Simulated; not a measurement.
# YGe2Rh2: relaxation and properties, part 3 of 3

The task, for YGe2Rh2: relax cell and atoms, see whether it has a gap, which orbitals make up the states near it and how charge is shared and compare with the cell as listed.

DFT PBE, scalar-relativistic, plane waves, PAW. The steps go on from the part before.

## 4. Electronic structure at the relaxed geometry

input.yaml

```yaml
crystal:
  lattice:
    - [-2.0669210408, 2.0669210408, 5.1929841603]
    - [2.0669210408, -2.0669210408, 5.1929841603]
    - [2.0669210408, 2.0669210408, -5.1929841603]
  atoms:
    - { symbol: "Y", position: [0.0, 0.0, 0.0] }
    - { symbol: Ge, position: [0.3782808264, 0.3782808264, 0.0] }
    - { symbol: Ge, position: [0.6217191736, 0.6217191736, 0.0] }
    - { symbol: Rh, position: [0.75, 0.25, 0.5] }
    - { symbol: Rh, position: [0.25, 0.75, 0.5] }
basis:
  ecutwfc: 420
kpoints:
  mp_grid: { grid: [12, 12, 12] }
  band_path:
    path:
      - [[0.0, 0.0, 0.0], [0.0, 0.0, 0.5], [0.25, 0.25, 0.25], [0.0, 0.5, 0.0], [0.0, 0.0, 0.0], [0.5, 0.5, -0.5], [0.28960534, 0.71039466, -0.28960534]]
      - [[-0.28960534, 0.28960534, 0.28960534], [0.0, 0.0, 0.0]]
      - [[0.0, 0.0, 0.5], [-0.07921069, 0.07921069, 0.5]]
      - [[0.5, 0.5, -0.07921069], [0.5, 0.5, -0.5]]
    npoints: 14
hamiltonian:
  xc: pbe
scf:
  occupations: { method: gaussian, width: 0.1 }
  n_extra_bands: 12
output:
  forces: true
  stress: true
  eigenvalues: true
  populations: true
  dos: { projected: true, de: 0.02, nscf_kmesh: { grid: [18, 18, 18] } }
  bader: true
  write_density: true
  write_potential: true
  elf: true
  volumetric_format: npy
```

Started as:

```console
dft run input.yaml --threads 2 --pin off --max-ram 5120MiB --backend cpu --events-out ev --progress --plain --runs-dir out
```

The program printed:

```text
Warning: RAYON_NUM_THREADS=2 ignored (pool sized by the plan → 2); use --threads N
scf.n_extra_bands = 12 over 37 filled bands (N_el = 73.0): the run solves 49 bands
Engine: dft, x86_64-unknown-linux-gnu
Pseudopotentials: kind: paw
Pseudopotential: Y, paw, valence charge 11, recommended cutoff 420 eV (normal), Y.paw
Pseudopotential: Ge, paw, valence charge 14, recommended cutoff 420 eV (normal), Ge.paw
Pseudopotential: Rh, paw, valence charge 17, recommended cutoff 420 eV (normal), Rh.paw
Functional definition: PBE
  parameter kappa = 0.804
  parameter beta = 0.06672455060314922
  exchange = pbe_x(kappa = kappa, mu = beta*pi^2/3)
  correlation = pbe_c(beta = beta)
Crystal: 5 atoms, lattice volume = 88.741 Å³
Basis set: ecut = 420 eV, 1693 PW (Γ), exchange–correlation on 80×80×80 points (8 copies of the dense FFT grid, shifted against one another)
Bands: 49, of which v1, the nominal top of the filled ones, is band 37 counted from 1 (36 counted from 0)
Symmetry: 16 space group operations
Space group: I4/mmm (ITA 139), of the structure as read, at distance tolerance 4.5e-5 Å
k-points: 163 of 1728
Non-local potential: Y, projectors of the file, l = 0: 3, l = 1: 2, l = 2: 2, l = 3: 1
Non-local potential: Ge, projectors of the file, l = 0: 2, l = 1: 2, l = 2: 3, l = 3: 1
Non-local potential: Rh, projectors of the file, l = 0: 3, l = 1: 2, l = 2: 2, l = 3: 1
PAW form: soft (Blöchl's): semilocal exchange-correlation on the pseudo side does not see the compensation charge
PAW one-centre angular grid: Y, 590 points (default); XC on 64 Gauss nodes
PAW one-centre angular grid: Ge, 590 points (default); XC on 64 Gauss nodes
PAW one-centre angular grid: Rh, 590 points (default); XC on 64 Gauss nodes
Initial density: superposition of atomic densities (neutral atoms: chi_scale 0, normalization atom), corrected by the library's trained network
Initial wavefunctions: pseudopotential atomic-orbital guess
Functional: x = pbe(κ = 0.804, μ = 0.2195149727645171), c = pbe(β = 0.06672455060314922)
SCF iter   1: F=—  HF=-25248.855132 eV  |F-HF|=—  |Δ(HF+E_count)|=         —  Δρ=2.90e-3  dr2=6.08e-3  ethr=1.77e-3  ⟨swp⟩=5.7  Hψ=27828  notcnv=0  defer=89
preconditioner: auto → Kerker (q_TF=auto, 2.641 Å⁻¹)  [metal: Δε(μ)=0.006 eV  Ē_g=17.828 eV  σ=0.100 eV  W_gap=0.03  n_scr=32 (ndim 8)  ℏωp=29.2 eV  f_vac=0.000  D(μ)=2.39/eV (n_scr^D=14)]
SCF iter   2: F=—  HF=-25248.857382 eV  |F-HF|=—  |Δ(HF+E_count)|=   2.25e-3  Δρ=1.52e-3  dr2=2.83e-3  ethr=8.33e-6  ⟨swp⟩=2.0  Hψ=11205  notcnv=0  defer=129
SCF iter   3: F=—  HF=-25248.856986 eV  |F-HF|=—  |Δ(HF+E_count)|=   3.96e-4  Δρ=4.43e-4  dr2=3.44e-4  ethr=3.87e-6  ⟨swp⟩=2.4  Hψ=10549  notcnv=0  defer=129
SCF iter   4: F=—  HF=-25248.856903 eV  |F-HF|=—  |Δ(HF+E_count)|=   8.31e-5  Δρ=1.53e-4  dr2=5.01e-5  ethr=4.71e-7  ⟨swp⟩=2.0  Hψ=9514  notcnv=0  defer=129
SCF iter   5: F=—  HF=-25248.856893 eV  |F-HF|=—  |Δ(HF+E_count)|=   1.04e-5  Δρ=7.30e-5  dr2=3.27e-6  ethr=6.87e-8  ⟨swp⟩=2.0  Hψ=11799  notcnv=0  defer=129
SCF iter   6: F=—  HF=-25248.856892 eV  |F-HF|=—  |Δ(HF+E_count)|=   9.59e-7  Δρ=3.22e-5  dr2=7.38e-7  ethr=4.48e-9  ⟨swp⟩=2.0  Hψ=11583  notcnv=0  defer=129
SCF iter   7: F=—  HF=-25248.856892 eV  |F-HF|=—  |Δ(HF+E_count)|=   1.74e-7  Δρ=1.20e-5  dr2=1.31e-7  ethr=1.01e-9  ⟨swp⟩=2.0  Hψ=9358  notcnv=0  defer=129
SCF iter   8: F=-25248.856892 eV  HF=-25248.856892 eV  |F-HF|=5.70e-9  |Δ(HF+E_count)|=   1.22e-8  Δρ=2.69e-6  dr2=6.86e-9  ethr=1.37e-10  ⟨swp⟩=11.4  Hψ=45851  notcnv=0
SCF 1 converged in 8 iterations: F = -25248.856892 eV  dr2 = 6.86e-9
NSCF: frozen V_eff on 130 k-points
NSCF: frozen V_eff on 480 k-points
SCF converged after 8 iterations
Free energy (F): -25248.856892 eV
Harris-Foulkes:  -25248.856892 eV  (|F-HF|=5.70e-9)
Internal energy: -25248.844960 eV  (E = F + TS)
E sigma→0 (E₀):  -25248.850926 eV
Entropy (-TS):   -0.011932 eV (-2.386 meV/atom)
Fermi energy:    15.331197 eV
--- Per-component energies (eV) ---
  E_band       = -577.651998
  E_kinetic    = 1680.607627
  E_local      = -9421.173419  (includes V_loc(G=0)·N_el)
  E_nonlocal   = 1598.542374
  E_hartree    = 3840.225933
  E_xc         = -771.416942
  E_vxc        = -889.809540  (∫ρ·V_xc dr)
  E_paw        = -14041.982488  (= ΣΔE_a)
  E_vpaw       = -1226.274196  (= ΣTr[D̂ρ^β])
  E_aug_tail   = 0.002523  (compensation charges beyond the density's cutoff)
  E_ewald      = -8133.650568
  E_smearing   = -0.011932  (= −TS)
  E_closure    = -0.000000  (closes the sum)
  Σ components = -25248.856892   (vs F -25248.856892, Δ=0.00e0)
--- Forces (eV/Å), atoms counted from 1 ---
  atom   1  Y     -0.00000000     0.00000000    -0.00000000
  atom   2  Ge     0.00000000     0.00000000    -0.00223805
  atom   3  Ge    -0.00000000    -0.00000000     0.00223805
  atom   4  Rh    -0.00000000    -0.00000000     0.00000000
  atom   5  Rh     0.00000000     0.00000000     0.00000000
  max |Σ_I F_I| component: 1.73e-18 eV/Å
--- Stress (GPa, compression-positive) ---
       -0.005995       0.000000       0.000000
        0.000000      -0.005995       0.000000
        0.000000       0.000000      -0.003522
  P = ⅓ Tr σ = -0.0052 GPa (-0.052 kbar)
--- Band table (eV; the first three rows and the last of 163) ---
  k-point 0: bands = ["-63.2394", "-63.2133", "-31.2664", "-31.2664", "-31.1114", "-31.1114", "-31.1017", "-31.0666", "-27.6248", "-9.2552", "-9.1968", "-9.1968", "-9.1304", "-9.1270", "-9.1222", "-9.1200", "-9.1200", "-9.1072", "-9.0725", "-7.5965", "-7.5965", "-7.5847", "4.0198", "7.0012", "9.2868", "10.8788", "10.8788", "11.0873", "11.9663", "13.0066", "13.0066", "13.4449", "13.6241", "14.2423", "14.5261", "14.5261", "14.9398", "15.3003", "17.5763", "17.5763", "17.8278", "18.4051", "18.9202", "20.5086", "20.5086", "21.2698", "21.6799", "23.5458", "25.1311"]
  k-point 1: bands = ["-63.2386", "-63.2142", "-31.2678", "-31.2552", "-31.1233", "-31.1104", "-31.1005", "-31.0677", "-27.6243", "-9.2551", "-9.1973", "-9.1965", "-9.1304", "-9.1267", "-9.1232", "-9.1204", "-9.1203", "-9.1075", "-9.0719", "-7.6026", "-7.6009", "-7.5840", "4.1233", "7.0204", "9.4111", "10.6809", "10.9470", "11.2109", "11.8828", "12.8416", "13.1506", "13.3856", "13.6195", "14.1244", "14.1418", "14.5208", "14.8732", "15.5406", "16.5338", "17.8235", "18.1974", "18.7222", "19.7689", "19.7832", "20.3574", "21.8550", "22.4960", "23.2745", "24.1449"]
  k-point 2: bands = ["-63.2361", "-63.2166", "-31.2715", "-31.2243", "-31.1556", "-31.1077", "-31.0971", "-31.0708", "-27.6229", "-9.2550", "-9.1984", "-9.1962", "-9.1302", "-9.1259", "-9.1253", "-9.1216", "-9.1212", "-9.1086", "-9.0704", "-7.6182", "-7.6131", "-7.5816", "4.4025", "7.0735", "9.7071", "10.3614", "11.1410", "11.4519", "11.7788", "12.2433", "13.3039", "13.3727", "13.5125", "13.6574", "13.8300", "14.4976", "14.7527", "15.7569", "15.7948", "18.3803", "18.3963", "18.9695", "18.9891", "20.2861", "21.4499", "22.1233", "22.4825", "23.0517", "23.7869"]
  k-point 162: bands = ["-63.2394", "-63.2133", "-31.2664", "-31.2664", "-31.1114", "-31.1114", "-31.1023", "-31.0666", "-27.6238", "-9.2551", "-9.1962", "-9.1962", "-9.1368", "-9.1208", "-9.1208", "-9.1207", "-9.1169", "-9.1125", "-9.0712", "-7.5969", "-7.5954", "-7.5954", "4.8703", "5.6107", "9.5949", "10.9033", "10.9033", "11.1089", "11.6593", "12.6112", "12.6259", "12.6259", "14.2431", "14.8582", "14.8582", "15.3002", "15.3296", "16.4926", "17.6567", "18.2279", "18.3303", "18.3303", "18.6271", "20.0864", "20.8955", "20.8955", "21.6048", "21.6048", "21.7775"]
--- Löwdin populations: 5 sites ---
  site symbol       q [e]
     0      Y     10.4747
     1     Ge     14.2624
     2     Ge     14.2624
     3     Rh     16.8484
     4     Rh     16.8484
  spilling = 0.004159 (of n_electrons = 73.000000)
--- Bader charges: 5 sites ---
  site symbol  charge [e]  shift [e]
     0      Y      1.6810     0.0000
     1     Ge     -0.1707     0.0010
     2     Ge     -0.1707     0.0010
     3     Rh     -0.6698     0.0010
     4     Rh     -0.6698     0.0010
  estimated error of the sums over rays = 8.5e-4 e
```

Wall time 2.9 min (2 threads of an x86-64 CPU, shared host); peak memory 1.3 GiB.

Per atom:

```tsv
atom	Löwdin electrons	Bader charge (e)	Bader volume (Å³)
Y1	10.47	+1.68	16.1
Ge2	14.26	-0.17	17.3
Ge3	14.26	-0.17	17.3
Rh4	16.85	-0.67	19.1
Rh5	16.85	-0.67	19.1
```

The Löwdin counts miss 0.30 of the 73 electrons, which the atomic orbitals do not span, so they are no charges.

From bands.tsv, the levels nearest the Fermi level at the path's corners, in eV from the Fermi level:

```tsv
point	band 34	band 35	band 36	band 37	band 38	band 39	band 40	band 41
Γ	-1.09	-0.81	-0.81	-0.39	-0.03	2.25	2.25	2.50
X	-1.59	-1.57	-1.54	-1.37	0.40	0.68	2.77	3.51
P	-1.56	-1.54	-1.52	-1.52	0.56	0.56	2.29	3.66
N	-2.37	-2.04	-1.33	-0.01	1.65	1.98	2.68	3.12
Γ	-1.09	-0.81	-0.81	-0.39	-0.03	2.25	2.25	2.50
M	-0.47	-0.47	-0.03	0.00	1.16	2.33	2.90	3.00
S	-2.26	-2.23	0.08	0.30	0.40	2.30	2.56	3.05
S0	-2.26	-2.23	0.08	0.30	0.40	2.30	2.56	3.05
Γ	-1.09	-0.81	-0.81	-0.39	-0.03	2.25	2.25	2.50
X	-1.59	-1.57	-1.54	-1.37	0.40	0.68	2.77	3.51
R	-1.98	-1.59	-1.21	-0.76	0.40	0.73	2.79	3.38
G	-1.98	-1.59	-1.21	-0.76	0.40	0.73	2.79	3.38
M	-0.47	-0.47	-0.03	0.00	1.16	2.33	2.90	3.00
```

States per cell in windows of 1 eV, from dos.tsv and pdos.tsv (zero at the Fermi level):

| from | to | total | Y 4d | Ge 4p | Rh 4d |
| --- | --- | --- | --- | --- | --- |
| -8 | -7 | 0.01 | 0.00 | 0.00 | 0.00 |
| -7 | -6 | 0.00 | 0.00 | 0.00 | 0.00 |
| -6 | -5 | 2.14 | 0.11 | 0.92 | 0.77 |
| -5 | -4 | 3.80 | 0.16 | 1.27 | 2.13 |
| -4 | -3 | 6.57 | 0.37 | 1.31 | 4.54 |
| -3 | -2 | 5.83 | 0.30 | 0.78 | 4.51 |
| -2 | -1 | 4.54 | 0.32 | 0.54 | 3.44 |
| -1 | 0 | 2.12 | 0.55 | 0.47 | 0.88 |
| 0 | 1 | 3.09 | 0.82 | 0.62 | 1.44 |
| 1 | 2 | 1.63 | 0.75 | 0.32 | 0.40 |
| 2 | 3 | 2.76 | 1.49 | 0.41 | 0.31 |
| 3 | 4 | 4.41 | 2.56 | 0.63 | 0.32 |
| 4 | 5 | 3.24 | 1.07 | 1.01 | 0.28 |
| 5 | 6 | 2.94 | 0.66 | 1.09 | 0.16 |

A further 48 or so states lie below the table's range.

Axes a, b and c in the maps are those of this run's conventional cell (a, b, c = 4.134, 4.134, 10.386 Å).

Density in a lattice plane of the grid's cell (edges 4.13 and 10.39 Å, at 0.000 of the third edge), which holds Y and Ge and Rh.

Values in e/Å³, 12 rows by 6 columns:
```
 1.05  0.35  0.12  0.13  0.12  0.36
 0.09  0.13  0.47  1.51  0.47  0.13
 0.19  0.27  3.76 15.13  3.76  0.27
 7.87  0.77  0.58  1.51  0.58  0.77
12.68  0.81  0.18  0.13  0.18  0.81
 0.41  0.25  0.11  0.07  0.11  0.25
12.68  0.81  0.18  0.13  0.18  0.81
 7.87  0.77  0.58  1.51  0.58  0.77
 0.19  0.27  3.76 15.13  3.76  0.27
 0.09  0.13  0.47  1.51  0.47  0.13
 1.05  0.36  0.12  0.13  0.12  0.35
 3.10  2.08  0.12  0.07  0.12  2.08
```
Columns run along the first of these edges and rows up along the second, over one cell in 6 and 12 even steps from the bottom left corner. Atoms in the plane (fractional): Y at (0.00, 0.00), Ge at (0.00, 0.38), Ge at (0.00, 0.62), Rh at (0.50, 0.75), Rh at (0.50, 0.25).

ELF in the same plane.

Ten even steps from '0' (0.03) to '9' (0.86):
```
9960121069
4202333202
0022222220
1123777321
3325898523
3343676343
0144222441
0045434540
3444323444
7653212356
3444323444
0045434540
0144222441
3343676343
3325898523
1123777321
0022222220
4202333202
9960121069
3990010099
```
Columns run along the first of these edges and rows up along the second, over one cell in 10 and 20 even steps from the bottom left corner. Atoms in the plane (fractional): Y at (0.00, 0.00), Ge at (0.00, 0.38), Ge at (0.00, 0.62), Rh at (0.50, 0.75), Rh at (0.50, 0.25).

Both are smooth fields of the valence electrons: close to the nuclei they are not physical.

The highest ELF values outside the cores: 0.62 on the Ge–Ge line, 1.3 Å from Ge; 0.50 beside Ge, off the lines to its neighbours, 1.3 Å from Ge.

## 5. Back to the database's cell

input.yaml

```yaml
crystal:
  lattice:
    - [-2.0515, 2.0515, 5.1035]
    - [2.0515, -2.0515, 5.1035]
    - [2.0515, 2.0515, -5.1035]
  atoms:
    - { symbol: "Y", position: [0.0, 0.0, 0.0] }
    - { symbol: Ge, position: [0.378, 0.378, 0.0] }
    - { symbol: Ge, position: [0.622, 0.622, 0.0] }
    - { symbol: Rh, position: [0.75, 0.25, 0.5] }
    - { symbol: Rh, position: [0.25, 0.75, 0.5] }
basis:
  ecutwfc: 420
kpoints:
  mp_grid: { grid: [12, 12, 12] }
hamiltonian:
  xc: pbe
scf:
  occupations: { method: gaussian, width: 0.1 }
output:
  forces: true
  stress: true
  eigenvalues: true
  populations: true
  write_density: true
  write_potential: true
  elf: true
  volumetric_format: npy
```

Started as:

```console
dft run input.yaml --threads 2 --pin off --max-ram 5120MiB --backend cpu --events-out ev --progress --plain --runs-dir out
```

The program printed, shortened:

```text
[...]
SCF converged after 7 iterations
Free energy (F): -25248.810934 eV
[...]
E sigma→0 (E₀):  -25248.804708 eV
Entropy (-TS):   -0.012451 eV (-2.490 meV/atom)
Fermi energy:    15.952530 eV
[...]
--- Forces (eV/Å), atoms counted from 1 ---
  atom   1  Y      0.00000000     0.00000000    -0.00000000
  atom   2  Ge     0.00000000    -0.00000000     0.27726518
  atom   3  Ge     0.00000000    -0.00000000    -0.27726518
[...]
--- Stress (GPa, compression-positive) ---
        4.735317       0.000000      -0.000000
        0.000000       4.735317       0.000000
        0.000000       0.000000       5.762777
  P = ⅓ Tr σ = 5.0778 GPa (50.778 kbar)
--- Band table (eV; the first three rows and the last of 163) ---
[...]
--- Löwdin populations: 5 sites ---
  site symbol       q [e]
     0      Y     10.5074
     1     Ge     14.2472
     2     Ge     14.2472
     3     Rh     16.8475
     4     Rh     16.8475
  spilling = 0.004154 (of n_electrons = 73.000000)
```

Run time: 40 s. Hardware: 2 threads of an x86-64 CPU, shared host; peak memory 0.72 GiB.

By site:

```tsv
atom	Löwdin electrons
Y1	10.51
Ge2	14.25
Ge3	14.25
Rh4	16.85
Rh5	16.85
```

The Löwdin counts miss 0.30 of the 73 electrons, which the atomic orbitals do not span, so they are no charges.

Axes a, b and c in the maps are those of this run's conventional cell (a, b, c = 4.103, 4.103, 10.207 Å).

Density in a lattice plane of the grid's cell (edges 4.10 and 10.21 Å, at 0.000 of the third edge), which holds Y and Ge and Rh.

Ten even steps from '0' (0.07 e/Å³) to '9' (30.62 e/Å³):
```
0000000000
0000000000
0000000000
0000121000
0000343000
0000121000
7100000001
9100000001
0000000000
0000000000
0000000000
9100000001
7100000001
0000121000
0000343000
0000121000
0000000000
0000000000
0000000000
0100000001
```
Columns run along the first of these edges and rows up along the second, over one cell in 10 and 20 even steps from the bottom left corner. Atoms in the plane (fractional): Y at (0.00, 0.00), Ge at (0.00, 0.38), Ge at (0.00, 0.62), Rh at (0.50, 0.75), Rh at (0.50, 0.25).

ELF in the same plane.

Ten even steps from '0' (0.04) to '9' (0.86):
```
9960121069
4202333202
0022232220
1223787322
3325898523
3343787343
0144232441
0045434540
3444323444
7653212356
3444323444
0045434540
0144232441
3343787343
3325898523
1223787322
0022232220
4202333202
9960121069
3991010199
```
Columns run along the first of these edges and rows up along the second, over one cell in 10 and 20 even steps from the bottom left corner. Atoms in the plane (fractional): Y at (0.00, 0.00), Ge at (0.00, 0.38), Ge at (0.00, 0.62), Rh at (0.50, 0.75), Rh at (0.50, 0.25).

Both are smooth fields of the valence electrons: close to the nuclei they are not physical.

The highest ELF values outside the cores: 0.62 on the Ge–Ge line, 1.2 Å from Ge; 0.50 beside Ge, off the lines to its neighbours, 1.3 Å from Ge.

## 6. Atoms relaxed in the listed cell

input.yaml: that of step 5 with these lines changed.

```diff
@@ -23,6 +23,5 @@
   eigenvalues: true
-  populations: true
-  write_density: true
-  write_potential: true
-  elf: true
-  volumetric_format: npy
+relax:
+  adjacent_minimum: "off"
+  f_tol: 0.01
+  max_steps: 40
```

Started as:

```console
dft run input.yaml --threads 2 --pin off --max-ram 5120MiB --backend cpu --events-out ev --progress --plain --runs-dir out
```

The program printed, shortened:

```text
[...]
relax step   3: F+E_penalty+E_count = -25248.81443514 eV  Δ(F+E_penalty+E_count) = -3.046e-5 eV  max|allowed force component| = 1.543e-5 eV/Å  Δτ_max = 0.0012 Å  (6 SCF iters, accepted)
SCF converged after 6 iterations
Free energy (F): -25248.814435 eV
[...]
E sigma→0 (E₀):  -25248.808162 eV
Entropy (-TS):   -0.012547 eV (-2.509 meV/atom)
Fermi energy:    15.929898 eV
[...]
  F+E_penalty+E_count = -25248.81443514 eV   max|allowed force component| = 1.543e-5 eV/Å
  atoms:
    - { symbol: Y, position: [3.399085874354476e-20, 3.3990858743544765e-20, -7.040933260006954e-36] }
    - { symbol: Ge, position: [0.3792286647374519, 0.3792286647374519, 1.349512208168e-35] }
    - { symbol: Ge, position: [0.6207713352625481, 0.6207713352625481, -4.1072110683373904e-36] }
    - { symbol: Rh, position: [0.75, 0.25, 0.5] }
    - { symbol: Rh, position: [0.25, 0.75, 0.5] }
```

It took 68 s on 2 threads of an x86-64 CPU, shared host; peak memory 0.75 GiB.

## 7. Results

What follows sums up all 3 parts. Changes of volume or cell count from the first structure of part 1.

```
                                                               quantity                                                                       value
                                            relaxed cell (conventional)  a = 4.134 Å, b = 4.134 Å, c = 10.386 Å, α = 90.00°, β = 90.00°, γ = 90.00°
                                                   space group (0.01 Å)                                                            I4/mmm (No. 139)
                                                                 volume                                                               17.75 Å³/atom
formation energy (elements from runs with the same settings, not shown)                                                               -0.89 eV/atom
                                                                    gap                                                                none (metal)
                                              states at the Fermi level                                                        3.21 per eV per cell
                                                          Bader charges                                               Y +1.68, Ge -0.17, Rh -0.67 e
                                                            listed cell              9.2 meV/atom above the relaxed cell, 5.1 GPa, gap none (metal)
                                             listed cell, atoms relaxed              8.6 meV/atom above the relaxed cell, 4.7 GPa, gap none (metal)
```

What this shows: The cell grew by 3.3 % in volume on relaxing. PBE usually gives cells somewhat too large. There is no gap at this level. Of the projected weight within 0.25 eV of the Fermi level, the largest part is Rh 4d (46 %) and Y 4d (28 %). Bader charges reach 1.7 e, so charge transfer in this metal is strong. The listed cell costs 8.6 meV/atom and carries a pressure of 4.7 GPa at this level.
